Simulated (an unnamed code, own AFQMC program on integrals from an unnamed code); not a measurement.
# GaNS (singlet): AFQMC on the coupled-cluster ladder at distance Ga1–N3 = 4.137 Å, cc-pVDZ

How near does AFQMC come to the top of the ladder for GaNS (singlet)?

Method: cc-pVDZ, frozen cores; program: unnamed code, Gaussian basis, and an in-house AFQMC program on its integrals; all values are calculated.

To be run: PBE (unrestricted); r2SCAN (unrestricted); PBE0 (unrestricted); B3LYP (unrestricted); wB97M-V (unrestricted); B2PLYP (unrestricted); CCSD(T) on RHF; CCSDT(Q) on RHF; Phaseless AFQMC, CISD trial on RHF; Phaseless AFQMC, single-determinant trial on RHF; UHF; CCSD(T) on UHF; CCSDT(Q) on UHF; Phaseless AFQMC, CISD trial on UHF; Phaseless AFQMC, single-determinant trial on UHF.

8 further runs of the same task are left out: 8 that didn't finish. Runs told in other sessions of the task aren't counted.

### Step 1. What is computed

The geometry derives from a PBE0/def2-TZVP stationary point (not a proven minimum). One bond is set to the value named and the two fragments are kept rigid. No spin-orbit coupling is included. The filled d shell of Ga may be among the frozen orbitals whatever the setting's name suggests.

3 atoms, charge 0, spin multiplicity 1.

Atoms are counted from 1 here; the program's logs count them from 0.

Bond lengths: S2–N3 1.526 Å.

### Step 2. PBE (unrestricted)

Input file in.yaml:

```yaml
crystal:
  periodic: [false, false, false]
  atoms:
    - {symbol: Ga, position_ang: [0.000000, 0.000000, 3.266767]}
    - {symbol: S, position_ang: [0.000000, 0.000000, -2.396533]}
    - {symbol: N, position_ang: [0.000000, 0.000000, -0.870233]}
basis:
  gaussian: {orbitals: cc-pVDZ}
magnetization: {spin_polarized: true, initial_magnetization: 0}
hamiltonian: {xc: {name: PBE}}
output: {orbitals: {seedname: orbitals}}
```

Run with:

```console
$ dft run in.yaml --threads 1 --pin off --events-out ev --progress --plain --max-ram 1382MiB
```

What it wrote:

```text
Functional definition: PBE
  name "PBE"
  cite "Perdew, Burke & Ernzerhof, Phys. Rev. Lett. 77, 3865 (1996) doi:10.1103/PhysRevLett.77.3865"
  parent pbe
  parameter kappa = 0.804
  parameter beta = 0.06672455060314922
  exchange = pbe_x(kappa = kappa, mu = beta*pi^2/3)
  correlation = pbe_c(beta = beta)
654 factors; integrals over basis functions are off by at most 1.1e-3 eV
mean field evaluation 1: about -64671.1438 eV, gradient 4.8e1 eV
mean field evaluation 2: about -64423.0884 eV, gradient 1.0e2 eV
mean field evaluation 4: about -64679.4986 eV, gradient 1.6e1 eV
mean field evaluation 8: about -64683.4888 eV, gradient 8.0e0 eV
mean field evaluation 16: about -64684.4959 eV, gradient 3.8e-1 eV
mean field evaluation 32: about -64684.9318 eV, gradient 3.2e0 eV
mean field evaluation 64: about -64684.9925 eV, gradient 2.5e-1 eV
mean field evaluation 96: about -64684.4990 eV, gradient 9.0e-3 eV
mean field evaluation 128: about -64685.0811 eV, gradient 2.6e-6 eV
mean field evaluation 160: about -64684.9200 eV, gradient 7.8e-1 eV
mean field evaluation 192: about -64685.0248 eV, gradient 1.9e0 eV
mean field evaluation 224: about -64685.0545 eV, gradient 7.9e-1 eV
mean field evaluation 256: about -64680.3870 eV, gradient 1.3e1 eV
mean field evaluation 288: about -64685.0812 eV, gradient 1.2e-1 eV
mean field evaluation 320: about -64685.0423 eV, gradient 3.0e-1 eV
mean field -64685.08107977 eV, -2377.1328845587 hartree, gradient 2.0e-6 eV, S^2 1.003347; 24 other end points of the search recorded, 0 dependent functions left out
reference -64685.08111752 eV, -2377.1328859460 hartree; 27, 27 occupied and 32, 32 virtual orbitals, 654 factors
Total energy: -64685.08111752 eV, -2377.1328859460 hartree
```

Wall time 56 s (1 thread of Arm Neoverse N1, shared host).

From the report: ⟨S²⟩ of the determinant 1.003 (pure singlet: 0.00). The determinant of PBE (⟨S²⟩ 1.00) is far from a pure spin state, so its energy mixes those of several spin states; that is harmless only where they are near-degenerate.

### Step 3. r2SCAN (unrestricted)

Edit in.yaml of step 2 so:

```diff
@@ -9,3 +9,2 @@
 magnetization: {spin_polarized: true, initial_magnetization: 0}
-hamiltonian: {xc: {name: PBE}}
-output: {orbitals: {seedname: orbitals}}
+hamiltonian: {xc: {name: r2SCAN}}
```

Same command.

What it wrote (excerpt; [...] marks lines left out):

```text
Functional definition: r2SCAN
  name "r2SCAN"
  cite "Furness, Kaplan, Ning, Perdew & Sun, J. Phys. Chem. Lett. 11, 8208 (2020) doi:10.1021/acs.jpclett.0c02405"
  cite "Furness, Kaplan, Ning, Perdew & Sun, J. Phys. Chem. Lett. 11, 9248 (2020) doi:10.1021/acs.jpclett.0c03077"
  parent r2scan
[...]
654 factors; integrals over basis functions are off by at most 1.1e-3 eV
[...]
mean field -64697.08319803 eV, -2377.5739542695 hartree, gradient 2.7e-6 eV, S^2 1.007981; 19 other end points of the search recorded, 0 dependent functions left out
reference -64697.08321156 eV, -2377.5739547666 hartree; 27, 27 occupied and 32, 32 virtual orbitals, 654 factors
Total energy: -64697.08321156 eV, -2377.5739547666 hartree
```

Run time: 2.3 min. Hardware: 1 thread of Arm Neoverse N1, shared host.

From the report: ⟨S²⟩ of the determinant 1.008 (pure singlet: 0.00). The determinant of r2SCAN (⟨S²⟩ 1.01) is far from a pure spin state, so its energy mixes those of several spin states; that is harmless only where they are near-degenerate.

### Step 4. PBE0 (unrestricted)

Edit in.yaml of step 3 so:

```diff
@@ -9,2 +9,3 @@
 magnetization: {spin_polarized: true, initial_magnetization: 0}
-hamiltonian: {xc: {name: r2SCAN}}
+hamiltonian: {xc: {name: PBE0}}
+output: {orbitals: {seedname: orbitals}}
```

Launched as before.

What it wrote (excerpt; [...] marks lines left out):

```text
Functional definition: PBE0
  name "PBE0"
  cite "Adamo & Barone, J. Chem. Phys. 110, 6158 (1999) doi:10.1063/1.478522"
  cite "Perdew, Burke & Ernzerhof, Phys. Rev. Lett. 77, 3865 (1996) doi:10.1103/PhysRevLett.77.3865"
  parent pbe
[...]
654 factors; integrals over basis functions are off by at most 1.1e-3 eV
[...]
mean field -64686.56620749 eV, -2377.1874619957 hartree, gradient 7.8e-6 eV, S^2 1.007654; 17 other end points of the search recorded, 0 dependent functions left out
reference -64686.56623612 eV, -2377.1874630480 hartree; 27, 27 occupied and 32, 32 virtual orbitals, 654 factors
Total energy: -64686.56623612 eV, -2377.1874630480 hartree
```

It took 61 s on 1 thread of Arm Neoverse N1, shared host.

From the report: ⟨S²⟩ of the determinant 1.008 (pure singlet: 0.00). The determinant of PBE0 (⟨S²⟩ 1.01) is far from a pure spin state, so its energy mixes those of several spin states; that is harmless only where they are near-degenerate.

### Step 5. B3LYP (unrestricted)

Edit in.yaml of step 4 so:

```diff
@@ -9,3 +9,2 @@
 magnetization: {spin_polarized: true, initial_magnetization: 0}
-hamiltonian: {xc: {name: PBE0}}
-output: {orbitals: {seedname: orbitals}}
+hamiltonian: {xc: {name: B3LYP}}
```

Launched as before.

What it wrote (excerpt; [...] marks lines left out):

```text
Functional definition: B3LYP
  name "B3LYP"
  cite "Stephens, Devlin, Chabalowski & Frisch, J. Phys. Chem. 98, 11623 (1994) doi:10.1021/j100096a001"
  cite "Becke, Phys. Rev. A 38, 3098 (1988) doi:10.1103/PhysRevA.38.3098"
  cite "Lee, Yang & Parr, Phys. Rev. B 37, 785 (1988) doi:10.1103/PhysRevB.37.785"
  cite "Vosko, Wilk & Nusair, Can. J. Phys. 58, 1200 (1980) doi:10.1139/p80-159"
[...]
654 factors; integrals over basis functions are off by at most 1.1e-3 eV
[...]
mean field -64700.97639136 eV, -2377.7170264855 hartree, gradient 2.3e-6 eV, S^2 1.005300; 22 other end points of the search recorded, 0 dependent functions left out
reference -64700.97663607 eV, -2377.7170354785 hartree; 27, 27 occupied and 32, 32 virtual orbitals, 654 factors
Total energy: -64700.97663607 eV, -2377.7170354785 hartree
```

Run time: 68 s. Hardware: 1 thread of Arm Neoverse N1, shared host.

From the report: ⟨S²⟩ of the determinant 1.005 (pure singlet: 0.00). The determinant of B3LYP (⟨S²⟩ 1.01) is far from a pure spin state, so its energy mixes those of several spin states; that is harmless only where they are near-degenerate.

### Step 6. wB97M-V (unrestricted)

Edit in.yaml of step 5 so:

```diff
@@ -9,2 +9,3 @@
 magnetization: {spin_polarized: true, initial_magnetization: 0}
-hamiltonian: {xc: {name: B3LYP}}
+hamiltonian: {xc: {name: wB97M-V}}
+output: {orbitals: {seedname: orbitals}}
```

Launched as before.

What it wrote (excerpt; [...] marks lines left out):

```text
Functional definition: wB97M-V
  name "wB97M-V"
  cite "Mardirossian & Head-Gordon, J. Chem. Phys. 144, 214110 (2016) doi:10.1063/1.4952647"
  cite "Becke, J. Chem. Phys. 107, 8554 (1997) doi:10.1063/1.475007"
  cite "Vydrov & Van Voorhis, J. Chem. Phys. 133, 244103 (2010) doi:10.1063/1.3521275"
  # Of w^i u^j: cxij and so on, Table III.
[...]
  gx(w, u) = 1 - cx + cx01*u + cx10*w
  gss(w, u) = css00 + css04*u^4 + css10*w + css20*w^2 + css43*w^4*u^3
  gos(w, u) = cos00 + cos10*w + (cos20 + cos21*u)*w^2 + (cos60 + cos61*u)*w^6
[...]
      + integral(e_c_pw_mod_opposite_spin*gos(b97_w_opposite, b97_u_opposite)) + vv10(b, c)
654 factors; integrals over basis functions are off by at most 1.1e-3 eV
164 factors; integrals over basis functions are off by at most 1.8e-5 eV
[...]
mean field -64695.26643714 eV, -2377.5071895384 hartree, gradient 6.8e-6 eV, S^2 1.010482; 7 other end points of the search recorded, 0 dependent functions left out
reference -64695.26647481 eV, -2377.5071909225 hartree; 27, 27 occupied and 32, 32 virtual orbitals, 654 factors
Total energy: -64695.26647481 eV, -2377.5071909225 hartree
```

It took 2.4 min on 1 thread of Arm Neoverse N1, shared host; peak memory 0.29 GiB.

From the report: ⟨S²⟩ of the determinant 1.010 (pure singlet: 0.00). The determinant of wB97M-V (⟨S²⟩ 1.01) is far from a pure spin state, so its energy mixes those of several spin states; that is harmless only where they are near-degenerate.

### Step 7. B2PLYP (unrestricted)

Edit in.yaml of step 6 so:

```diff
@@ -9,3 +9,3 @@
 magnetization: {spin_polarized: true, initial_magnetization: 0}
-hamiltonian: {xc: {name: wB97M-V}}
-output: {orbitals: {seedname: orbitals}}
+hamiltonian: {xc: {name: B2PLYP}}
+correlation: {electrons: outside_noble_gas}
```

Same command.

What it wrote (excerpt; [...] marks lines left out):

```text
Functional definition: B2PLYP
  name "B2PLYP"
  cite "Grimme, J. Chem. Phys. 124, 034108 (2006) doi:10.1063/1.2148954"
  cite "Becke, Phys. Rev. A 38, 3098 (1988) doi:10.1103/PhysRevA.38.3098"
  cite "Lee, Yang & Parr, Phys. Rev. B 37, 785 (1988) doi:10.1103/PhysRevB.37.785"
[...]
654 factors; integrals over basis functions are off by at most 1.1e-3 eV
[...]
mean field -64679.82846660 eV, -2376.9398545853 hartree, gradient 8.2e-9 eV, S^2 1.064845; 13 other end points of the search recorded, 0 dependent functions left out
20 core orbitals not correlated, not the lowest: weight in the atoms' cores, before any rotation towards them, 1.000 or more for the frozen orbitals, at most 0.000 for the correlated occupied ones
reference -64679.82862275 eV, -2376.9398603237 hartree; 7, 7 occupied and 32, 32 virtual orbitals, 654 factors
second order -10.80206592 eV of doubles, -0.00000000 eV of singles
Total energy: -64682.74518055 eV, -2377.0470418459 hartree
```

Run time: 65 s. Hardware: 1 thread of Arm Neoverse N1, shared host.

From the report: ⟨S²⟩ of the determinant 1.065 (pure singlet: 0.00). The determinant of B2PLYP (⟨S²⟩ 1.06) is far from a pure spin state, so its energy mixes those of several spin states; that is harmless only where they are near-degenerate.

### Step 8. CCSD(T) on RHF

Edit in.yaml of step 7 so:

```diff
@@ -8,4 +8,3 @@
   gaussian: {orbitals: cc-pVDZ}
-magnetization: {spin_polarized: true, initial_magnetization: 0}
-hamiltonian: {xc: {name: B2PLYP}}
-correlation: {electrons: outside_noble_gas}
+magnetization: {spin_polarized: false}
+correlation: {method: ccsd_t, electrons: outside_noble_gas, hamiltonian_folder: ham}
```

Same command.

What it wrote (excerpt; [...] marks lines left out):

```text
Functional definition: HF
  name "HF"
  cite "Fock, Z. Phys. 61, 126 (1930) doi:10.1007/BF01340294"
  parent pbe
[...]
654 factors; integrals over basis functions are off by at most 1.1e-3 eV
[...]
mean field -64626.85895778 eV, -2374.9932610401 hartree, gradient 4.0e-6 eV, S^2 0.000000; 7 other end points of the search recorded, 0 dependent functions left out; unrestricted orbitals would lower it
[...]
determinant -64626.85895778 eV, -2374.9932610401 hartree, with singles and doubles -64637.49849107 eV, -2375.3842566766 hartree
determinant -64626.56054013 eV, -2374.9822943939 hartree, with singles and doubles -64637.14065712 eV, -2375.3711065218 hartree
determinant -64626.85895778 eV, -2374.9932610401 hartree, with singles and doubles -64637.99827392 eV, -2375.4026233576 hartree
determinant -64626.56054013 eV, -2374.9822943939 hartree, with singles and doubles -64637.83389886 eV, -2375.3965826855 hartree
[...]
unrestricted determinant -64630.15171640 eV, -2375.1142676874 hartree, S^2 1.4930
20 core orbitals not correlated: weight in the atoms' cores, before any rotation towards them, 1.000 or more for the frozen orbitals, at most 0.000 for the correlated occupied ones
reference -64626.85895778 eV, -2374.9932610401 hartree; 7, 7 occupied and 32, 32 virtual orbitals, 654 factors
second order -10.03640054 eV of doubles, -0.00000000 eV of singles
cycle   1  -9.38830764 eV  change    -1.0e0 eV  update   2.1e-1
[...]
cycle  20  -11.13930953 eV  change   -3.0e-6 eV  update   3.1e-6
perturbative correction -2.84614373 eV, -0.1045938527 hartree
WARN: the results are in doubt because among natural orbitals full CI differs from the method by +0.907 eV
Total energy: -64640.84441103 eV, -2375.5072169675 hartree
In doubt: among natural orbitals full CI differs from the method by +0.907 eV
```

Run time: 36 s. Hardware: 1 thread of Arm Neoverse N1, shared host.

From the report: correlation -13.9855 eV; T1 0.143; largest double amplitude 0.79. Mind the lines of doubt at the end of the log.

This run also writes the integrals to the folder ham.

### Step 9. CCSDT(Q) on RHF

Edit in.yaml of step 8 so:

```diff
@@ -9,2 +9,2 @@
 magnetization: {spin_polarized: false}
-correlation: {method: ccsd_t, electrons: outside_noble_gas, hamiltonian_folder: ham}
+correlation: {method: ccsdt_q, electrons: outside_noble_gas}
```

The command is unchanged.

What it wrote (excerpt; [...] marks lines left out):

```text
Functional definition: HF
  name "HF"
  cite "Fock, Z. Phys. 61, 126 (1930) doi:10.1007/BF01340294"
  parent pbe
[...]
1102 factors; integrals over basis functions are off by at most 1.9e-7 eV
[...]
mean field -64626.85904024 eV, -2374.9932640706 hartree, gradient 4.0e-6 eV, S^2 0.000000; 7 other end points of the search recorded, 0 dependent functions left out; unrestricted orbitals would lower it
[...]
determinant -64626.85904024 eV, -2374.9932640706 hartree, with singles and doubles -64637.49859954 eV, -2375.3842606631 hartree
determinant -64626.56059898 eV, -2374.9822965565 hartree, with singles and doubles -64637.14074872 eV, -2375.3711098878 hartree
determinant -64626.85904024 eV, -2374.9932640706 hartree, with singles and doubles -64637.99837468 eV, -2375.4026270607 hartree
determinant -64626.56059898 eV, -2374.9822965565 hartree, with singles and doubles -64637.83398950 eV, -2375.3965860167 hartree
[...]
unrestricted determinant -64630.15181191 eV, -2375.1142711975 hartree, S^2 1.4930
20 core orbitals not correlated: weight in the atoms' cores, before any rotation towards them, 1.000 or more for the frozen orbitals, at most 0.000 for the correlated occupied ones
reference -64626.85904024 eV, -2374.9932640706 hartree; 7, 7 occupied and 32, 32 virtual orbitals, 1102 factors
second order -10.03647398 eV of doubles, -0.00000000 eV of singles
cycle   1  -9.38833978 eV  change    -1.0e0 eV  update   2.3e-1
[...]
cycle  44  -12.46377745 eV  change    6.7e-8 eV  update   4.8e-8
perturbative correction -0.57403436 eV, -0.0210953737 hartree
WARN: the results are in doubt because among natural orbitals full CI differs from the method by +0.095 eV
Total energy: -64639.89685205 eV, -2375.4723948172 hartree
In doubt: among natural orbitals full CI differs from the method by +0.095 eV
```

It took 98 s on 1 thread of Arm Neoverse N1, shared host; peak memory 0.4 GiB.

From the report: correlation -13.0378 eV; T1 0.162; largest double amplitude 1.21. The program marks this result as in doubt; its last lines say why.

### Step 10. Phaseless AFQMC, CISD trial on RHF

It reads the integrals that the CCSD(T) run on this determinant wrote.

Run with:

```console
$ afqmc ham --method phaseless --trial cisd --walkers 60 --populations 1 --least-time 40 --time-step 0.005 --steps-per-block 50 --equilibration-blocks 40 --max-blocks 300 --target-error 0.0009 --factor-cut 1e-05 --seed 3607 --release-times 0.24,0.51,0.99,1.62,2.4 --release-step 0.03 --release-every 4 --taylor-order 6
```

What it wrote:

```text
orbitals 39  electrons 7 7  factors 262 of 654
reference energy -2374.99326104 Eh
CCSD correlation -0.40936158 Eh in 18 cycles, weight of the determinant in the CISD state 0.4668
energy of the start -2375.402623 Eh
 block  time / (1/Eh)  mean weight  energy / Eh
     1     0.250  0.9990  -2375.392282
     2     0.500  1.0018  -2375.395637
     3     0.750  1.0012  -2375.406684
     4     1.000  0.9983  -2375.415707
     5     1.250  0.9992  -2375.413745
     6     1.500  0.9989  -2375.410801
     7     1.750  1.0019  -2375.415388
     8     2.000  0.9993  -2375.422641
     9     2.250  1.0015  -2375.458181
    10     2.500  0.9999  -2375.435078
    17     4.250  0.9960  -2375.416016
    25     6.250  1.0013  -2375.413615
    33     8.250  1.0010  -2375.422570
    41    10.250  0.9970  -2375.398535
    49    12.250  0.9979  -2375.463889
    57    14.250  1.0006  -2375.399153
    65    16.250  0.9969  -2375.427969
    73    18.250  1.0000  -2375.483325
    81    20.250  1.0022  -2375.456466
    89    22.250  0.9997  -2375.453370
    97    24.250  0.9999  -2375.418449
   105    26.250  1.0010  -2375.437253
   113    28.250  0.9996  -2375.400032
   121    30.250  1.0003  -2375.416342
   129    32.250  0.9983  -2375.400802
   137    34.250  1.0007  -2375.441616
   145    36.250  1.0005  -2375.439611
   153    38.250  1.0006  -2375.381009
   161    40.250  0.9998  -2375.399312
   169    42.250  0.9984  -2375.420139
   177    44.250  1.0009  -2375.452946
   185    46.250  0.9996  -2375.445475
   193    48.250  1.0020  -2375.408855
   201    50.250  1.0015  -2375.416555
   209    52.250  0.9998  -2375.427212
   217    54.250  1.0026  -2375.427441
   225    56.250  1.0026  -2375.441954
   233    58.250  0.9995  -2375.430738
   241    60.250  0.9999  -2375.463061
   249    62.250  1.0037  -2375.440880
   257    64.250  1.0000  -2375.457955
   265    66.250  1.0004  -2375.445708
   273    68.250  1.0007  -2375.440107
   281    70.250  1.0010  -2375.408163
   289    72.250  1.0007  -2375.416380
   297    74.250  0.9992  -2375.448042
   305    76.250  1.0014  -2375.414911
   313    78.250  1.0021  -2375.422804
   321    80.250  1.0003  -2375.423783
   329    82.250  1.0020  -2375.432907
   337    84.250  0.9961  -2375.441715
blocks merged  error / Eh  count
     1  0.001258  300
     2  0.001519  150
     4  0.001810  75
     8  0.001856  37
    16  0.002009  18
    32  0.002304  9
released: time / (1/Eh)  energy / Eh  error  mean overlap
  0.24  -2375.432351  0.002653  0.9898
  0.51  -2375.436436  0.002215  0.9777
  0.99  -2375.438076  0.003039  0.9617
  1.62  -2375.433015  0.003796  0.9434
  2.40  -2375.441448  0.007806  0.9145
energy -2375.431680 +/- 0.002009 Eh
```

Energy -64638.7889 ± 0.0547 eV. Caveats: constraint bias not in the error; error above the target; large difference.

### Step 11. Phaseless AFQMC, single-determinant trial on RHF

It reads the integrals that the CCSD(T) run on this determinant wrote.

Run with:

```console
$ afqmc ham --method phaseless --trial hf --walkers 120 --populations 1 --least-time 40 --time-step 0.005 --steps-per-block 20 --equilibration-blocks 160 --max-blocks 600 --target-error 0.0027 --factor-cut 1e-05 --seed 1812 --taylor-order 6
```

What it wrote:

```text
orbitals 39  electrons 7 7  factors 262 of 654
reference energy -2374.99326104 Eh
CCSD correlation -0.40936158 Eh in 18 cycles, weight of the determinant in the CISD state 0.4668
energy of the start -2374.993261 Eh
 block  time / (1/Eh)  mean weight  energy / Eh
     1     0.100  1.0034  -2375.072411
     2     0.200  1.0030  -2375.126231
     3     0.300  1.0011  -2375.154343
     4     0.400  1.0023  -2375.192332
     5     0.500  0.9999  -2375.218177
     6     0.600  1.0019  -2375.260416
     7     0.700  0.9999  -2375.264383
     8     0.800  1.0018  -2375.265121
     9     0.900  1.0016  -2375.266957
    10     1.000  1.0018  -2375.286565
    20     2.000  0.9999  -2375.319104
    39     3.900  1.0014  -2375.382847
    58     5.800  1.0007  -2375.437812
    77     7.700  0.9983  -2375.378481
    96     9.600  1.0029  -2375.367308
   115    11.500  1.0016  -2375.336963
   134    13.400  1.0000  -2375.380021
   153    15.300  0.9976  -2375.473085
   172    17.200  1.0006  -2375.388538
   191    19.100  0.9991  -2375.370037
   210    21.000  1.0001  -2375.376140
   229    22.900  0.9990  -2375.429497
   248    24.800  0.9976  -2375.396030
   267    26.700  0.9986  -2375.423553
   286    28.600  0.9984  -2375.440328
   305    30.500  1.0012  -2375.387521
   324    32.400  1.0025  -2375.450347
   343    34.300  1.0025  -2375.403635
   362    36.200  0.9988  -2375.444144
   381    38.100  1.0009  -2375.342646
   400    40.000  1.0004  -2375.483922
   419    41.900  0.9985  -2375.353951
   438    43.800  1.0004  -2375.349335
   457    45.700  1.0000  -2375.411049
   476    47.600  0.9983  -2375.387892
   495    49.500  1.0001  -2375.372615
   514    51.400  1.0011  -2375.426887
   533    53.300  0.9963  -2375.425645
   552    55.200  1.0040  -2375.477064
   571    57.100  1.0007  -2375.319156
   590    59.000  1.0014  -2375.376212
   609    60.900  1.0006  -2375.394767
   628    62.800  0.9979  -2375.411858
   647    64.700  0.9996  -2375.394089
   666    66.600  0.9978  -2375.342979
   685    68.500  1.0010  -2375.375059
   704    70.400  0.9994  -2375.453909
   723    72.300  0.9983  -2375.478513
   742    74.200  0.9995  -2375.387205
blocks merged  error / Eh  count
     1  0.001852  600
     2  0.002467  300
     4  0.003232  150
     8  0.003932  75
    16  0.004964  37
    32  0.005401  18
    64  0.005193  9
energy -2375.401779 +/- 0.005401 Eh
```

Energy -64637.9753 ± 0.1470 eV. Caveats: constraint bias not in the error; error above the target; large difference.

(Continued in part 2 of 2.)
